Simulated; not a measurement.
**CaPb3: response to strain**

CaPb3 is deformed so: zz strain of +1 %. What stress and forces result, by LAPW, PAW and all-electron datasets made for the crystal?

Computed with an electronic-structure code (DFT LDA, scalar-relativistic, unless a step's input says otherwise).

### 1 The structure to begin with

It takes space group Pm-3m (No. 221, cubic). Conventional cell: a = 4.891 Å, b = 4.891 Å, c = 4.891 Å, α = 90.00°, β = 90.00°, γ = 90.00°. Ca (site symmetry m-3m) is surrounded by 12 Pb at 3.46 Å. Pb (site symmetry 4/mmm) has 4 Ca at 3.46 Å and 8 Pb at 3.46 Å in its first shell of neighbours.

Coordinates:

```cif
data_structure
_symmetry_space_group_name_H-M 'P 1'
_symmetry_Int_Tables_number 1
_cell_length_a 4.8910
_cell_length_b 4.8910
_cell_length_c 4.8910
_cell_angle_alpha 90.000
_cell_angle_beta 90.000
_cell_angle_gamma 90.000
_cell_volume 117.00
loop_
_atom_site_label
_atom_site_type_symbol
_atom_site_fract_x
_atom_site_fract_y
_atom_site_fract_z
_atom_site_occupancy
Ca1 Ca 0.00000 0.00000 0.00000 1
Pb1 Pb 0.00000 0.50000 0.50000 1
Pb2 Pb 0.50000 0.00000 0.50000 1
Pb3 Pb 0.50000 0.50000 0.00000 1
```

Atoms are numbered in the order of the input: Ca1, Pb2, Pb3, Pb4.

### 2 The deformed structure

Space group Pm-3m before, P4/mmm after.

### 3 Full-potential LAPW

The input, input.yaml:

```yaml
crystal:
  lattice:
    - [4.891, 0.0, 0.0]
    - [0.0, 4.891, 0.0]
    - [0.0, 0.0, 4.93991]
  atoms:
    - { symbol: Ca, position: [0.0, 0.0, 0.0] }
    - { symbol: Pb, position: [0.0, 0.5, 0.5] }
    - { symbol: Pb, position: [0.5, 0.0, 0.5] }
    - { symbol: Pb, position: [0.5, 0.5, 0.0] }
kpoints:
  mp_grid: { grid: [7, 7, 7] }
  band_path:
    path:
      - [0.0, 0.0, 0.0]
      - [0.0, 0.5, 0.0]
      - [0.5, 0.5, 0.0]
      - [0.0, 0.0, 0.0]
      - [0.0, 0.0, 0.5]
      - [0.0, 0.5, 0.5]
      - [0.5, 0.5, 0.5]
      - [0.0, 0.0, 0.5]
      - [0.0, 0.5, 0.0]
    npoints: 5
scf:
  occupations: { method: fermi_dirac, width: 0.03 }
hamiltonian:
  xc: lda
  pseudopotentials: { kind: all_electron, lapw: { basis_error: 0.001 } }
output:
  forces: true
  stress: true
  eigenvalues: true
```

Command:

```
dft run input.yaml --threads 1 --pin off --max-ram 4096MiB --backend cpu --events-out ev --progress --plain --runs-dir out
```

Output (excerpt; [...] marks lines left out):

```text
LAPW: plane waves up to 6.465 Å⁻¹, error target 1.0e-3 eV per atom; small_component_spin mean_spin; Ca in spheres of 1.729 Å, 10 of its electrons in bands, Dirac shells []; Pb in spheres of 1.729 Å, 36 of its electrons in bands, Dirac shells []
[...]
Pseudopotentials: kind: all_electron
Pseudopotential: Ca, LAPW, valence charge 10, Koelling and Harmon's equation, gaussian nucleus
Pseudopotential: Pb, LAPW, valence charge 36, Koelling and Harmon's equation, gaussian nucleus
Functional definition: SPW92
[...]
Crystal: 4 atoms, lattice volume = 118.172 Å³
Basis set: ecut = 159.24584818765035 eV, 515 PW (Γ), exchange–correlation at level 2
Bands: 71, of which v1, the nominal top of the filled ones, is band 59 counted from 1 (58 counted from 0)
Symmetry: 16 space group operations
Space group: P4/mmm (ITA 123), of the structure as read, at distance tolerance 4.9e-5 Å
k-points: 40 of 343
[...]
SCF iter   1: F=—  HF=-1721760.196988 eV  |F-HF|=—  |Δ(HF+E_count)|=         —  Δρ=5.14e-3  dr2=8.48e-2  ethr=7.17e-5  ⟨swp⟩=3.0  Hψ=18023  notcnv=0
[...]
SCF iter  12: F=-1721760.085710 eV  HF=-1721760.085710 eV  |F-HF|=1.40e-9  |Δ(HF+E_count)|=   1.95e-7  Δρ=1.43e-6  dr2=2.99e-9  ethr=1.47e-10  ⟨swp⟩=2.0  Hψ=8600  notcnv=0
[...]
NSCF: frozen V_eff on 41 k-points
SCF converged after 12 iterations
Free energy (F): -1721760.085710 eV
[...]
E sigma→0 (E₀):  -1721760.082133 eV
Entropy (-TS):   -0.007152 eV (-1.788 meV/atom)
Fermi energy:    13.821222 eV
[...]
--- Forces (eV/Å), atoms counted from 1 ---
  atom   1  Ca    -0.00000000     0.00000000     0.00000000
  atom   2  Pb     0.00000000     0.00000000     0.00000000
  atom   3  Pb    -0.00000000     0.00000000     0.00000000
  atom   4  Pb     0.00000000     0.00000000     0.00000000
[...]
--- Stress (GPa, compression-positive) ---
       -2.646373       0.000000       0.000000
        0.000000      -2.646373       0.000000
        0.000000       0.000000      -2.880472
  P = ⅓ Tr σ = -2.7244 GPa (-27.244 kbar)
--- Band table (eV; the first three rows and the last of 40) ---
[...]
```

Run time: 1.7 min. Hardware: 1 thread of Arm Neoverse V1, shared host; peak memory 0.57 GiB.

In short: pressure -2.72 GPa; no gap.

### 4 PAW with frozen cores

The input, input.yaml:

```yaml
crystal:
  lattice:
    - [4.891, 0.0, 0.0]
    - [0.0, 4.891, 0.0]
    - [0.0, 0.0, 4.93991]
  atoms:
    - { symbol: Ca, position: [0.0, 0.0, 0.0] }
    - { symbol: Pb, position: [0.0, 0.5, 0.5] }
    - { symbol: Pb, position: [0.5, 0.0, 0.5] }
    - { symbol: Pb, position: [0.5, 0.5, 0.0] }
kpoints:
  mp_grid: { grid: [7, 7, 7] }
scf:
  occupations: { method: fermi_dirac, width: 0.03 }
hamiltonian:
  xc: lda
  pseudopotentials: { kind: paw }
output:
  forces: true
  stress: true
  eigenvalues: true
  efg: { contact_densities: true }
  write_density: true
  write_potential: true
  elf: true
  volumetric_format: npy
```

Command:

```
dft run input.yaml --threads 1 --pin off --max-ram 4096MiB --backend cpu --events-out ev --progress --plain --runs-dir out
```

Output (excerpt; [...] marks lines left out):

```text
Pb: output.efg is read without spin–orbit coupling, which moves field gradients at and beside such atoms by some per cent and up to a factor of two; PAW files take it under magnetization.noncollinear and magnetization.spin_orbit
[...]
Pseudopotentials: kind: paw
Pseudopotential: Ca, paw, valence charge 10, recommended cutoff 420 eV (normal)
Pseudopotential: Pb, paw, valence charge 14, recommended cutoff 420 eV (normal)
Functional definition: SPW92
[...]
Crystal: 4 atoms, lattice volume = 118.172 Å³
Basis set: ecut = 420 eV, 2317 PW (Γ)
Bands: 32, of which v1, the nominal top of the filled ones, is band 26 counted from 1 (25 counted from 0)
Symmetry: 16 space group operations
Space group: P4/mmm (ITA 123), of the structure as read, at distance tolerance 4.9e-5 Å
k-points: 40 of 343
[...]
--- Stress (GPa, compression-positive) ---
       -2.646535       0.000000       0.000000
        0.000000      -2.646535       0.000000
        0.000000       0.000000      -2.881774
  P = ⅓ Tr σ = -2.7249 GPa (-27.249 kbar)
--- PAW observables at the nuclei: V_zz in 10²¹ V/m², potentials from the cell's mean, atoms counted from 1 ---
  atom   1  Ca V_zz =    +0.015972   η = 0.0000   by run symmetry: allowed
            electrostatic potential = -2218.640934 V   contact ρ = 40969.233917 e/Å³
  atom   2  Pb V_zz =   +23.953116   η = 0.0284   by run symmetry: allowed
            electrostatic potential = -17480.483603 V   contact ρ = 16468991.223975 e/Å³
  atom   3  Pb V_zz =   +23.953116   η = 0.0284   by run symmetry: allowed
            electrostatic potential = -17480.483603 V   contact ρ = 16468991.223975 e/Å³
  atom   4  Pb V_zz =   +25.128242   η = 0.0000   by run symmetry: allowed
            electrostatic potential = -17480.476843 V   contact ρ = 16468989.548939 e/Å³
--- Band table (eV; the first three rows and the last of 40) ---
[...]
```

Run time: 17 s. Hardware: 1 thread of Arm Neoverse V1, shared host; peak memory 0.48 GiB.

In short: pressure -2.72 GPa; no gap; Vzz Ca1 0.02 (η = 0.00), Pb2 23.95 (η = 0.03), Pb4 25.13 (η = 0.00) (10²¹ V/m²).

Density in a lattice plane of the grid's cell (edges 4.89 and 4.94 Å, at 0.000 of the third edge), which holds Ca and Pb.

Ten even steps from '0' (0.05 e/Å³) to '9' (9.61 e/Å³):
```
654200000000000000000245
432100000000000000000123
110000000000000000000001
000000000000000000000000
000000000000000000000000
000000000000000000000000
000000000011211000000000
000000000124442100000000
000000001247874210000000
000000001358985310000000
000000001247874210000000
000000000124442100000000
000000000011211000000000
000000000000000000000000
000000000000000000000000
000000000000000000000000
110000000000000000000001
432100000000000000000123
654200000000000000000245
765210000000000000001256
```
Columns run along the first of these edges and rows up along the second, over one cell in 24 and 20 even steps from the bottom left corner. Atoms in the plane (fractional): Ca at (0.00, 0.00), Pb at (0.50, 0.50).

ELF in the same plane.

Values, 12 rows by 12 columns:
```
0.85 0.85 0.58 0.06 0.11 0.19 0.21 0.19 0.11 0.06 0.58 0.85
0.72 0.57 0.14 0.08 0.25 0.32 0.32 0.32 0.25 0.08 0.14 0.57
0.08 0.06 0.08 0.27 0.40 0.39 0.38 0.39 0.40 0.27 0.08 0.06
0.08 0.11 0.25 0.40 0.40 0.40 0.38 0.40 0.40 0.40 0.25 0.11
0.15 0.20 0.32 0.39 0.40 0.20 0.07 0.20 0.40 0.39 0.32 0.20
0.17 0.21 0.32 0.38 0.37 0.07 0.00 0.07 0.37 0.38 0.32 0.21
0.15 0.20 0.32 0.39 0.40 0.20 0.07 0.20 0.40 0.39 0.32 0.20
0.08 0.11 0.25 0.40 0.40 0.40 0.38 0.40 0.40 0.40 0.25 0.11
0.08 0.06 0.08 0.27 0.40 0.39 0.38 0.39 0.40 0.27 0.08 0.06
0.72 0.57 0.14 0.08 0.25 0.32 0.32 0.32 0.25 0.08 0.14 0.57
0.85 0.85 0.58 0.06 0.11 0.19 0.21 0.19 0.11 0.06 0.58 0.85
0.74 0.85 0.73 0.09 0.07 0.15 0.17 0.15 0.07 0.09 0.73 0.85
```
Columns run along the first of these edges and rows up along the second, over one cell in 12 and 12 even steps from the bottom left corner. Atoms in the plane (fractional): Ca at (0.00, 0.00), Pb at (0.50, 0.50).

Both are smooth fields of the valence electrons: close to the nuclei they are not physical.

### 5 Datasets made for this crystal

Edit input.yaml of step 4 so:

```diff
@@ -16,3 +16,3 @@
   xc: lda
-  pseudopotentials: { kind: paw }
+  pseudopotentials: { kind: all_electron, datasets: crystal }
 output:
@@ -22,5 +22 @@
   efg: { contact_densities: true }
-  write_density: true
-  write_potential: true
-  elf: true
-  volumetric_format: npy
```

Command:

```
dft run input.yaml --threads 1 --pin off --max-ram 4096MiB --backend cpu --events-out ev --progress --plain --runs-dir out
```

Output (excerpt; [...] marks lines left out):

```text
[...]
Pb: output.efg is read without spin–orbit coupling, which moves field gradients at and beside such atoms by some per cent and up to a factor of two; PAW files take it under magnetization.noncollinear and magnetization.spin_orbit
[...]
Pseudopotentials: kind: all_electron
Pseudopotential: Ca, paw, valence charge 10, recommended cutoff 260 eV (normal), Koelling and Harmon's equation, gaussian nucleus
Pseudopotential: Pb, paw, valence charge 14, recommended cutoff 260 eV (normal), Koelling and Harmon's equation, gaussian nucleus
Functional definition: SPW92
[...]
Crystal: 4 atoms, lattice volume = 118.172 Å³
Basis set: ecut = 260 eV, 1141 PW (Γ)
Bands: 32, of which v1, the nominal top of the filled ones, is band 26 counted from 1 (25 counted from 0)
Symmetry: 16 space group operations
Space group: P4/mmm (ITA 123), of the structure as read, at distance tolerance 4.9e-5 Å
[...]
--- Stress (GPa, compression-positive) ---
       -2.647097       0.000000       0.000000
        0.000000      -2.647097       0.000000
        0.000000       0.000000      -2.881340
  P = ⅓ Tr σ = -2.7252 GPa (-27.252 kbar)
--- PAW observables at the nuclei: V_zz in 10²¹ V/m², potentials from the cell's mean, atoms counted from 1 ---
  atom   1  Ca V_zz =    +0.016068   η = 0.0000   by run symmetry: allowed
            electrostatic potential = -2215.606158 V   contact ρ = 41012.844116 e/Å³
  atom   2  Pb V_zz =   +23.835976   η = 0.0294   by run symmetry: allowed
            electrostatic potential = -17473.744185 V   contact ρ = 16457211.105763 e/Å³
  atom   3  Pb V_zz =   +23.835976   η = 0.0294   by run symmetry: allowed
            electrostatic potential = -17473.744184 V   contact ρ = 16457211.105747 e/Å³
  atom   4  Pb V_zz =   +24.995629   η = 0.0000   by run symmetry: allowed
            electrostatic potential = -17473.737728 V   contact ρ = 16457209.439901 e/Å³
--- Band table (eV; the first three rows and the last of 40) ---
[...]
```

Run time: 22 s. Hardware: 1 thread of Arm Neoverse V1, shared host; peak memory 0.6 GiB.

Result: pressure -2.73 GPa; no gap; Vzz Ca1 0.02 (η = 0.00), Pb2 23.84 (η = 0.03), Pb4 25.00 (η = 0.00) (10²¹ V/m²).

### 6 Side by side

Stress (GPa, compression positive):

```
          method     xx     yy     zz    yz    xz    xy
            LAPW  -2.65  -2.65  -2.88  0.00  0.00  0.00
             PAW  -2.65  -2.65  -2.88  0.00  0.00  0.00
crystal datasets  -2.65  -2.65  -2.88  0.00  0.00  0.00
```

| method | pressure (GPa) | Vzz Ca1 (10²¹ V/m²) | Vzz Pb2 (10²¹ V/m²) | Vzz Pb4 (10²¹ V/m²) | SCF cycles, by the record's count |
| --- | --- | --- | --- | --- | --- |
| LAPW | -2.72 | – | – | – | 12 |
| PAW | -2.72 | 0.02 | 23.95 | 25.13 | 7 |
| crystal datasets | -2.73 | 0.02 | 23.84 | 25.00 | 9 |

### 7 What came out

| quantity | value |
| --- | --- |
| pressure | LAPW -2.72, PAW -2.72, crystal datasets -2.73 GPa |
| largest shear or deviatoric stress (LAPW) | 0.16 GPa |

What this shows: The largest part of the stress beyond the pressure is 0.16 GPa in size, in the zz component; the atoms are carried along and not relaxed. No run of the undeformed cell stands beside it, so pressure and stress hold what the given cell had before the change, as far as its symmetry allows. PAW: stress within 0.01 GPa of LAPW. Crystal datasets: stress within 0.01 GPa of LAPW. Spin-orbit coupling is left out, though the cell holds Pb; in elements this heavy it can shift bands and gaps by tenths of an eV.
